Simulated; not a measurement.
# Ca3Sn2N: from a guess to a relaxed structure

The task: take a trial cell of Ca3Sn2N to zero force and stress.

Method: DFT PBE, scalar-relativistic, plane waves, PAW.

### 1 The system as given

The structure is hexagonal, space group P-6m2 (No. 187). Conventional cell: a = 4.286 Å, b = 4.286 Å, c = 8.585 Å, α = 90.00°, β = 90.00°, γ = 120.00°. Ca (site symmetry -6m2) is surrounded by 3 Ca at 2.47 Å. Around Ca (site symmetry -6m2) lie 3 N at 2.47 Å. Sn (site symmetry 3m) is surrounded by 3 N at 3.21 Å and 9 Ca at 3.21 to 3.35 Å. N (site symmetry -6m2) has 3 Ca at 2.47 Å and 6 Sn at 3.21 Å in its first shell of neighbours.

Structure file:

```
CELL_PARAMETERS angstrom
4.28643 0.00000 0.00000
-2.14322 3.71216 0.00000
0.00000 0.00000 8.58509
ATOMIC_POSITIONS crystal
Ca 0.00000 0.00000 0.50000
Ca 0.33333 0.66667 0.00000
Ca 0.33333 0.66667 0.50000
Sn 0.66667 0.33333 0.23765
Sn 0.66667 0.33333 0.76235
N 0.00000 0.00000 0.00000
```

The cell is invented: species swapped into a database cell of Ce2CoSi3 (P-6m2, No. 187), with Sn on the Ce sites, N on the Co sites and Ca on the Si sites. Its size is a rough estimate.

### 2 A first look at the guess

Input file input.yaml:

```yaml
crystal:
  lattice:
    - [4.28643053, 0.0, 0.0]
    - [-2.14321526, 3.71215773, 0.0]
    - [0.0, 0.0, 8.58509013]
  atoms:
    - { symbol: Ca, position: [0.0, 0.0, 0.5] }
    - { symbol: Ca, position: [0.33333333, 0.66666667, 0.0] }
    - { symbol: Ca, position: [0.33333333, 0.66666667, 0.5] }
    - { symbol: Sn, position: [0.66666667, 0.33333333, 0.23765101] }
    - { symbol: Sn, position: [0.66666667, 0.33333333, 0.76234899] }
    - { symbol: "N", position: [0.0, 0.0, 0.0] }
basis:
  ecutwfc: 420
kpoints:
  mp_grid: { grid: [6, 6, 2] }
hamiltonian:
  xc: pbe
scf:
  occupations: { method: gaussian, width: 0.1 }
  lower_state_search: "off"
output:
  forces: true
  stress: true
  eigenvalues: true
```

Command:

```sh
$ dft run input.yaml --threads 1 --pin off --max-ram 2560MiB --backend cpu --events-out ev --progress --plain --runs-dir out
```

The log of the run, cut to the lines that bear on the results:

```text
[...]
SCF converged after 8 iterations
Free energy (F): -17879.134220 eV
[...]
E sigma→0 (E₀):  -17879.125956 eV
Entropy (-TS):   -0.016528 eV (-2.755 meV/atom)
Fermi energy:    9.287958 eV
[...]
--- Forces (eV/Å), atoms counted from 1 ---
  atom   1  Ca    -0.00000000     0.00000000     0.00000000
  atom   2  Ca    -0.00000000     0.00000000     0.00000000
  atom   3  Ca     0.00000000    -0.00000000     0.00000000
  atom   4  Sn    -0.00000000     0.00000000     0.72564821
  atom   5  Sn    -0.00000000     0.00000000    -0.72564821
  atom   6  N      0.00000000    -0.00000000     0.00000000
[...]
--- Stress (GPa, compression-positive) ---
        6.370270       0.000000       0.000000
        0.000000       6.370270       0.000000
        0.000000       0.000000       0.183367
  P = ⅓ Tr σ = 4.3080 GPa (43.080 kbar)
--- Band table (eV; the first three rows and the last of 14) ---
[...]
```

It took 6.7 s on 1 thread of Arm Neoverse V1, shared host; peak memory 0.35 GiB.

The probe gives pressure 4.3 GPa, largest force 0.73 eV/Å, gap on this mesh none (metal). A guess like this is first relaxed loosely on the coarse mesh.

(Part 1 of 3 ends here.)
